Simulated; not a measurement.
# MnSe (R-3m): other levels of theory at one geometry, part 2 of 2

Task: rerun one cell of MnSe (R-3m) with changes to spin–orbit coupling, and weigh what each level gives against its time.

DFT at several levels, plane waves, PAW. The steps go on from the part before.

### 3 PBE+U+SOC with U = 3.9 eV on Mn 3d, moments along [001]

The COD entry's cell or inner coordinates are ideal or old and differ from later refinements, so a difference from it is no clean test against experiment.

input.yaml reads:

```yaml
crystal:
  lattice:
    - [-2.7547617836, -2.7547617836, 5.5264369188]
    - [-5.5264369188, -2.7547617836, 2.7547617836]
    - [-2.7547617836, -5.5264369188, 2.7547617836]
  atoms:
    - { symbol: Mn, position: [0.0, 0.0, 0.0], spin: 5.0, spin_axis: [0.0, 0.0, 1.0] }
    - { symbol: Se, position: [1.2500000041, -0.7499999959, -0.7499999959] }
    - { symbol: Mn, position: [0.5, 0.5, 0.5], spin: 5.0, spin_axis: [0.0, 0.0, -1.0] }
    - { symbol: Se, position: [1.7499999959, -0.2500000041, -0.2500000041] }
basis:
  ecutwfc: 420
  ecutrho_ratio: 4
kpoints:
  mp_grid: { grid: [8, 8, 8] }
hamiltonian:
  xc: pbe
  hubbard: { sites: [{ species: Mn, l: d, u_eff: 3.9 }] }
scf:
  occupations: { method: gaussian, width: 0.05 }
  lower_state_search: "off"
output:
  forces: true
  stress: true
  eigenvalues: true
  populations: true
  hubbard: { sites: [{ species: Mn, l: d }] }
  dos: { projected: true, de: 0.02 }
magnetization:
  noncollinear: true
  spin_orbit: true
checkpoint:
  read: start.run
  write: ck
  compress: false
  write_wavefunctions: false
  write_every: 100000
```

start.run holds the state that an earlier run reached from these same starting moments.

The run is started by

```sh
$ dft run input.yaml --threads 4 --pin off --max-ram 10240MiB --backend cpu --events-out ev --progress --plain --runs-dir out
```

What it wrote:

```text
Warning: output.stress: scf.convergence.dr2_threshold = 1e-7 eV (the SCF's general default) is looser than the 4e-10 eV advised for a printed stress (1e-10 eV for each atom of the cell: 4). What an SCF threshold leaves in a stress goes as its square root, and in the free energy as the threshold itself, and one threshold admits the most on a small cell: of the crystals measured, under no hybrid functional and no lock of the moments, on runs that ended without the residual-converged pass, on stresses that held no estimate of that error, the worst erred by over 100 MPa in a component at 1e-7 eV an atom and by under 5 at 1e-10. Set scf.convergence.dr2_threshold to 4e-10 eV or tighter. The threshold is an SCF's pass mark: one that does not reach it within its budget of iterations ends unconverged, or closes short of it on a stop that the run arms, and scf.convergence.dr2_threshold's page says what that costs each kind of run
Warning: RAYON_NUM_THREADS=4 ignored (pool sized by the plan → 4); use --threads N
basis.fft_grid_basis auto: the FFT boxes are laid along the combinations [[1, 0, -1], [0, 1, -1], [0, 0, 1]] of the cell's own vectors, 3.920, 3.920 and 6.762 Å long. The dense box has 27×27×48 points. Along the cell's own vectors, as sized, it would have 48×48×48, 3.16 times as many. Of the 4 symmetry operations that the crystal satisfies within crystal.symmetry.tolerance (time reversal apart; of a slab, those that keep its plane) the dense box along the cell's own vectors carries 4, and the one as laid loses 2 of those. basis.fft_grid_basis: typed keeps the cell's own vectors: state it where this run's energies or levels are differenced outside the engine with another run's, or held beside a run that keeps those vectors.
Mn: projections on atomic orbitals take those of the free atom [Ne] 3s2 3p6 3d5 4s2, of charge +0.00 (hamiltonian.pseudopotentials.projection_atoms); the dataset's partial waves leave at most 9.1e-10 of an orbital's norm unspanned inside its sphere
Se: projections on atomic orbitals take those of the free atom [Ar] 3d10 4s2 4p4, of charge +0.00 (hamiltonian.pseudopotentials.projection_atoms); the dataset's partial waves leave at most 1.8e-9 of an orbital's norm unspanned inside its sphere
Engine: dft, x86_64-unknown-linux-gnu
Pseudopotentials: kind: paw_fr
Pseudopotential: Mn, paw_fr, valence charge 15, recommended cutoff 420 eV (normal), Mn.paw#standard-fr
Pseudopotential: Se, paw_fr, valence charge 16, recommended cutoff 420 eV (normal), Se.paw#standard-fr
Functional definition: PBE
  parameter kappa = 0.804
  parameter beta = 0.06672455060314922
  exchange = pbe_x(kappa = kappa, mu = beta*pi^2/3)
  correlation = pbe_c(beta = beta)
Crystal: 4 atoms, lattice volume = 84.780 Å³
Basis set: ecut = 420 eV, 1701 PW (Γ), FFT grids on a1−a3, a2−a3, a3, exchange–correlation on 54×54×96 points (8 copies of the dense FFT grid, shifted against one another)
Bands: 76, of which v1, the nominal top of the filled ones, is band 62 counted from 1 (61 counted from 0)
Symmetry: 4 space group operations + 4 with time reversal
Magnetic group: BNS 15.90 (UNI 97), of the structure as read, at distance tolerance 4.4e-5 Å
k-points: 150 of 512
Projection manifold: j_resolved (fully-relativistic pseudo-atomic orbitals)
Non-local potential: Mn, projectors of the file, l = 0: 3, l = 1: 4, l = 2: 6, l = 3: 2
Non-local potential: Se, projectors of the file, l = 0: 2, l = 1: 4, l = 2: 6, l = 3: 2
PAW form: soft (Blöchl's): semilocal exchange-correlation on the pseudo side does not see the compensation charge
PAW one-centre angular grid: Mn, 590 points (default); XC on 64 Gauss nodes
PAW one-centre angular grid: Se, 590 points (default); XC on 96 Gauss nodes
Initial density: read from a saved state, or passed on in memory by an earlier SCF of this step, an earlier step, the calling program or the single point that the run made first
Stability of the state it starts from, as read at its close in the noncollinear treatment: not read negative (Ritz values of 1 − χ₀K, real part plus size of imaginary part, from 0.29 to 0.95, by its mixing steps under the symmetry group of the SCF that read it)
Starting moments: Σ|m| = 10 μB on 2 of 4 sites; this step starts from the density that it was given
Initial wavefunctions: pseudopotential atomic-orbital guess
Functional: x = pbe(κ = 0.804, μ = 0.2195149727645171), c = pbe(β = 0.06672455060314922)
iter 1 solved again at ethr=6.46e-7 eV; its pass at ethr=3.10e-3 eV (dr2=4.01e-4 eV) is discarded
SCF iter   1: F=—  HF=-18736.458805 eV  |F-HF|=—  |Δ(HF+E_count)|=         —  Δρ=6.47e-4  dr2=4.81e-4  dr2_m=4.83e-6  ethr=6.46e-7  |M|=2.40e-15 ∫|m|=9.54e0 μB  |m|>n=0.0e0 m-floor=0.0e0 τ_xc=9.7e-3 mc-row=0.0e0  β_m=0.30  ⟨swp⟩=2.3  Hψ=77825  notcnv=0
preconditioner: auto → Resta (q_TF=auto, 2.590 Å⁻¹)  ε∞=7.0  [insulator: Δε(μ)=1.343 eV  Ē_g=8.405 eV  σ=0.050 eV  W_gap=1.00  n_scr=28 (ndim 8)  ℏωp=20.6 eV  f_vac=0.004  D(μ)=0.00/eV (n_scr^D=0)  ε∞_Penn≈7.0]
spin=Noncollinear: Resta preconditioning applied to the charge; magnetization (m_x, m_y, m_z) channels mix plain (no charge-response kernel on spin).
SCF iter   2: F=—  HF=-18736.458764 eV  |F-HF|=—  |Δ(HF+E_count)|=   4.14e-5  Δρ=4.78e-4  dr2=2.56e-4  dr2_m=4.02e-6  ethr=6.46e-7  |M|=2.57e-15 ∫|m|=9.54e0 μB  |m|>n=0.0e0 m-floor=0.0e0 τ_xc=9.7e-3 mc-row=0.0e0  β_m=0.65  ⟨swp⟩=1.0  Hψ=11400  notcnv=0
SCF iter   3: F=—  HF=-18736.458757 eV  |F-HF|=—  |Δ(HF+E_count)|=   6.76e-6  Δρ=1.04e-4  dr2=1.03e-5  dr2_m=1.34e-6  ethr=4.13e-7  |M|=1.29e-15 ∫|m|=9.54e0 μB  |m|>n=0.0e0 m-floor=0.0e0 τ_xc=9.7e-3 mc-row=0.0e0  β_m=0.69  ⟨swp⟩=2.0  Hψ=15168  notcnv=0
SCF iter   4: F=—  HF=-18736.458783 eV  |F-HF|=—  |Δ(HF+E_count)|=   2.59e-5  Δρ=4.75e-5  dr2=2.57e-6  dr2_m=7.52e-8  ethr=1.66e-8  |M|=2.74e-15 ∫|m|=9.54e0 μB  |m|>n=0.0e0 m-floor=0.0e0 τ_xc=9.7e-3 mc-row=0.0e0  β_m=0.79  ⟨swp⟩=2.0  Hψ=19135  notcnv=0
SCF iter   5: F=—  HF=-18736.458783 eV  |F-HF|=—  |Δ(HF+E_count)|=   7.52e-7  Δρ=2.26e-5  dr2=3.34e-7  dr2_m=4.38e-9  ethr=4.15e-9  |M|=1.37e-15 ∫|m|=9.54e0 μB  |m|>n=0.0e0 m-floor=0.0e0 τ_xc=9.7e-3 mc-row=0.0e0  β_m=0.81  ⟨swp⟩=2.0  Hψ=14926  notcnv=0
SCF iter   6: F=-18736.458784 eV  HF=-18736.458784 eV  |F-HF|=1.90e-9  |Δ(HF+E_count)|=   6.13e-8  Δρ=6.72e-6  dr2=4.17e-8  dr2_m=8.68e-9  ethr=1.61e-10  |M|=1.57e-15 ∫|m|=9.54e0 μB  |m|>n=0.0e0 m-floor=0.0e0 τ_xc=9.8e-3 mc-row=0.0e0  ⟨swp⟩=5.3  Hψ=47283  notcnv=0
SCF 1 converged in 6 iterations: F = -18736.458784 eV  dr2 = 4.17e-8
SCF converged after 6 iterations
Magnetization: |M| = 0.0000 μB,  M = (-0.0000, +0.0000, +0.0000) μB
Absolute magnetization: 9.5459 μB (∫|m|, with the PAW one-centre terms)
  site 0: m = (+0.0000, +0.0000, +4.5142) μB, |m| = 4.5142 μB  (R = 1.14 Å)
  site 1: m = (+0.0000, +0.0000, -0.0000) μB, |m| = 0.0000 μB  (R = 1.14 Å)
  site 2: m = (-0.0000, -0.0000, -4.5142) μB, |m| = 4.5142 μB  (R = 1.14 Å)
  site 3: m = (-0.0000, +0.0000, +0.0000) μB, |m| = 0.0000 μB  (R = 1.14 Å)
Free energy (F): -18736.458784 eV
Harris-Foulkes:  -18736.458784 eV  (|F-HF|=1.90e-9)
Internal energy: -18736.458784 eV  (E = F + TS)
E sigma→0 (E₀):  -18736.458784 eV
Fermi energy:    10.446472 eV
--- Per-component energies (eV) ---
  E_band       = -1358.958873
  E_kinetic    = 831.660376
  E_local      = -9009.413937  (includes V_loc(G=0)·N_el)
  E_nonlocal   = -685.023948
  E_hartree    = 4090.765669
  E_xc         = -429.203405
  E_vxc        = -478.485432  (∫ρ·V_xc dr)
  E_hubbard    = 1.112247  (on-site DFT+U / exact-exchange correction)
  E_vhub       = -18.341561  (the Hubbard potential's part of the band-sum identity)
  E_paw        = -6438.113298  (= ΣΔE_a)
  E_vpaw       = -180.896218  (= ΣTr[D̂ρ^β])
  E_aug_tail   = -0.001125  (compensation charges beyond the density's cutoff)
  E_ewald      = -7098.241363
  E_smearing   = -0.000000  (= −TS)
  E_closure    = 0.000000  (closes the sum)
  Σ components = -18736.458784   (vs F -18736.458784, Δ=0.00e0)
--- Hubbard shell moments (per corrected site; Tr N, ν in electrons; μ in μ_B) ---
  shell 0: Tr N=5.2733  μ_S=(+0.0000, +0.0000, +4.6861)  μ_L=(+0.0000, +0.0000, +0.0095)  μ=(+0.0001, +0.0001, +4.6956)  ν=0.0310 along (+0.000, +0.000, +1.000)
  shell 1: Tr N=5.2733  μ_S=(-0.0000, -0.0000, -4.6861)  μ_L=(-0.0000, -0.0000, -0.0095)  μ=(-0.0001, -0.0001, -4.6956)  ν=0.0310 along (-0.000, -0.000, -1.000)
--- Forces (eV/Å), atoms counted from 1 ---
  atom   1  Mn     0.00000000     0.00000000     0.00000000
  atom   2  Se     0.00000000     0.00000000     0.00000000
  atom   3  Mn     0.00000000     0.00000000     0.00000000
  atom   4  Se     0.00000000     0.00000000     0.00000000
  max |Σ_I F_I| component: 7.07e-27 eV/Å
--- Stress (GPa, compression-positive) ---
       -0.001409       0.001217      -0.001155
        0.001217      -0.001409      -0.001155
       -0.001136      -0.001136       0.001135
  P = ⅓ Tr σ = -0.0006 GPa (-0.006 kbar)
--- Band table (eV; the first three rows and the last of 150) ---
  k-point 0: bands = ["-72.2217", "-72.2217", "-67.2967", "-67.2967", "-41.4603", "-41.4603", "-41.0494", "-41.0494", "-40.5481", "-40.5481", "-37.5757", "-37.5757", "-37.5756", "-37.5756", "-37.5739", "-37.5739", "-37.5737", "-37.5737", "-36.6846", "-36.6846", "-36.6830", "-36.6830", "-36.6825", "-36.6825", "-36.6822", "-36.6822", "-36.6791", "-36.6791", "-36.6789", "-36.6789", "-36.4727", "-36.4727", "-36.0702", "-36.0702", "-35.7197", "-35.7197", "-3.5517", "-3.5517", "-2.4903", "-2.4903", "3.7809", "3.7809", "4.3495", "4.3495", "4.3711", "4.3711", "4.7672", "4.7672", "4.7747", "4.7747", "5.4606", "5.4606", "8.7712", "8.7712", "8.9003", "8.9003", "8.9700", "8.9700", "9.3183", "9.3183", "9.3473", "9.3473", "11.6050", "11.6050", "12.6508", "12.6508", "12.6642", "12.6642", "12.7409", "12.7409", "13.0941", "13.0941", "13.3156", "13.3156", "13.3542", "13.3542"]
  k-point 1: bands = ["-72.2217", "-72.2217", "-67.2967", "-67.2967", "-41.4604", "-41.4604", "-41.0495", "-41.0495", "-40.5483", "-40.5483", "-37.5757", "-37.5757", "-37.5756", "-37.5756", "-37.5739", "-37.5739", "-37.5737", "-37.5737", "-36.6846", "-36.6846", "-36.6830", "-36.6830", "-36.6826", "-36.6826", "-36.6821", "-36.6821", "-36.6791", "-36.6791", "-36.6789", "-36.6789", "-36.4729", "-36.4729", "-36.0703", "-36.0703", "-35.7199", "-35.7199", "-3.4363", "-3.4363", "-2.4664", "-2.4664", "3.9173", "3.9173", "4.3633", "4.3633", "4.4005", "4.4005", "4.7388", "4.7388", "4.7615", "4.7615", "5.5060", "5.5060", "7.9593", "7.9593", "8.3692", "8.3692", "8.6984", "8.6984", "9.0859", "9.0859", "9.3558", "9.3558", "12.2573", "12.2573", "12.6208", "12.6208", "12.7940", "12.7940", "12.9783", "12.9783", "13.0338", "13.0338", "13.1570", "13.1570", "13.9558", "13.9558"]
  k-point 2: bands = ["-72.2217", "-72.2217", "-67.2966", "-67.2966", "-41.4608", "-41.4608", "-41.0497", "-41.0497", "-40.5487", "-40.5487", "-37.5757", "-37.5757", "-37.5755", "-37.5755", "-37.5739", "-37.5739", "-37.5737", "-37.5737", "-36.6843", "-36.6843", "-36.6831", "-36.6831", "-36.6826", "-36.6826", "-36.6821", "-36.6821", "-36.6790", "-36.6790", "-36.6788", "-36.6788", "-36.4734", "-36.4734", "-36.0706", "-36.0706", "-35.7205", "-35.7205", "-3.1296", "-3.1296", "-2.4073", "-2.4073", "4.1343", "4.1343", "4.4452", "4.4452", "4.4653", "4.4653", "4.6343", "4.6343", "4.7838", "4.7838", "5.6650", "5.6650", "6.8806", "6.8806", "7.1480", "7.1480", "8.2720", "8.2720", "8.8895", "8.8895", "9.0596", "9.0596", "12.2911", "12.2911", "12.4133", "12.4133", "12.9266", "12.9266", "13.0466", "13.0466", "13.1180", "13.1180", "13.9284", "13.9284", "14.6244", "14.6244"]
  k-point 149: bands = ["-72.2217", "-72.2217", "-67.2967", "-67.2967", "-41.4603", "-41.4603", "-41.0494", "-41.0494", "-40.5481", "-40.5481", "-37.5758", "-37.5758", "-37.5756", "-37.5756", "-37.5739", "-37.5739", "-37.5737", "-37.5737", "-36.6848", "-36.6848", "-36.6832", "-36.6832", "-36.6824", "-36.6824", "-36.6820", "-36.6820", "-36.6790", "-36.6790", "-36.6789", "-36.6789", "-36.4727", "-36.4727", "-36.0702", "-36.0702", "-35.7197", "-35.7197", "-3.1086", "-3.1086", "-3.0602", "-3.0602", "4.2976", "4.2976", "4.3675", "4.3675", "4.3854", "4.3854", "4.7697", "4.7697", "4.7776", "4.7776", "6.4198", "6.4198", "6.6353", "6.6353", "8.3576", "8.3576", "8.4794", "8.4794", "9.6298", "9.6298", "9.7721", "9.7721", "12.3444", "12.3444", "12.5470", "12.5470", "12.5716", "12.5716", "13.1384", "13.1384", "13.1481", "13.1481", "13.5660", "13.5660", "14.1589", "14.1589"]
Occupation matrices written to <dir>
--- Löwdin populations: 4 sites ---
  site symbol       q [e]
     0     Mn     13.8628
     1     Se     17.0057
     2     Mn     13.8628
     3     Se     17.0057
  spilling = 0.004239 (of n_electrons = 62.000000)
--- Occupation matrices: 2 shells (run DFT+U table (all-electron-ortho-atomic); ε = 3.14e-3) ---
  Mn0 d_3D: site group D3d (-3m)
  Mn0 d_3D spinor Tr n = 5.2733  λ = 0.021 0.021 0.022 0.114 0.114 0.993 0.993 0.998 0.998 0.998  [3× xz 0.33 (T2g 1.00) E1/2g(0.67) | 2× z2 0.50 (Eg 1.00) E1/2g(0.50) | 2× x2-y2 0.50 (Eg 1.00) E3/2g(0.50) | 3× xy 0.33 (T2g 1.00) E1/2g(0.66)]
  Mn2 d_3D: site group D3d (-3m)
  Mn2 d_3D spinor Tr n = 5.2733  λ = 0.021 0.021 0.022 0.114 0.114 0.993 0.993 0.998 0.998 0.998  [3× xz 0.33 (T2g 1.00) E1/2g(0.67) | 2× z2 0.50 (Eg 1.00) E1/2g(0.50) | 2× x2-y2 0.50 (Eg 1.00) E3/2g(0.50) | 3× xy 0.33 (T2g 1.00) E1/2g(0.66)]
  Tr n, λ and their labels are of the run-group-symmetrised matrices; stabiliser: 8 of 48 elements of G0×{1,Θ} (closed), max defect 2.7e-15 at τ = 6.7e-4
```

Run time: 27 s. Hardware: 4 threads of AMD EPYC 9R45 (Zen 5), shared host; peak memory 2.7 GiB.

Result: volume 21.195 Å³/atom, pressure 0.00 GPa, mesh gap 1.35 eV, moments in the atoms' spheres Mn 4.51, -4.51 μB.

The density of states, summed over windows 1 eV wide (valence-band top at zero):

```
from  to  total  Mn 3d  Se 4p  Mn 4s
  -7  -6   0.00   0.00   0.00   0.00
  -6  -5   8.57   7.10   1.24   0.17
  -5  -4   3.31   1.89   1.09   0.27
  -4  -3   2.14   0.43   1.42   0.19
  -3  -2   2.81   0.28   2.30   0.12
  -2  -1   3.26   0.46   2.61   0.08
  -1   0   1.91   0.31   1.54   0.01
   0   1   0.00   0.00   0.00   0.00
   1   2   0.12   0.01   0.01   0.09
   2   3   4.03   2.78   0.15   0.67
```

The projection uses the shells of the potentials' files: it has no valence p orbitals on Mn, so such weight is missing from the shares.

How the shells are filled (orbitals counted by the eigenvalues of the occupation matrices):

```
         shell     channel  electrons  over 0.8  0.2 to 0.8  under 0.2
Mn 3d (atom 1)  both spins       5.27         5           0          5
```

### 4 All levels side by side

This closing draws on all 2 parts.

| level | mesh | gap on the mesh (eV) | pressure (GPa) | largest spin moment (μB) | time |
| --- | --- | --- | --- | --- | --- |
| PBE+U with U = 3.9 eV on Mn 3d | 8×8×8 | 1.43 | 0.0 | 4.52 | 16 s* |
| PBE+U+SOC with U = 3.9 eV on Mn 3d, moments along [001] | 8×8×8 | 1.35 | 0.0 | 4.51 | 36 s* |

Times are on 4 threads of AMD EPYC 9R45 (Zen 5), shared host, seeding runs included; some runs start from a saved state, which makes them quicker. * Includes bands or densities of states.

The gap is widest with PBE+U with U = 3.9 eV on Mn 3d (1.43 eV) and narrowest with PBE+U+SOC with U = 3.9 eV on Mn 3d, moments along [001] (1.35 eV). Spin–orbit coupling alone moves the gap by -0.08 eV. Total energies of different levels have different zeros and can't be compared.
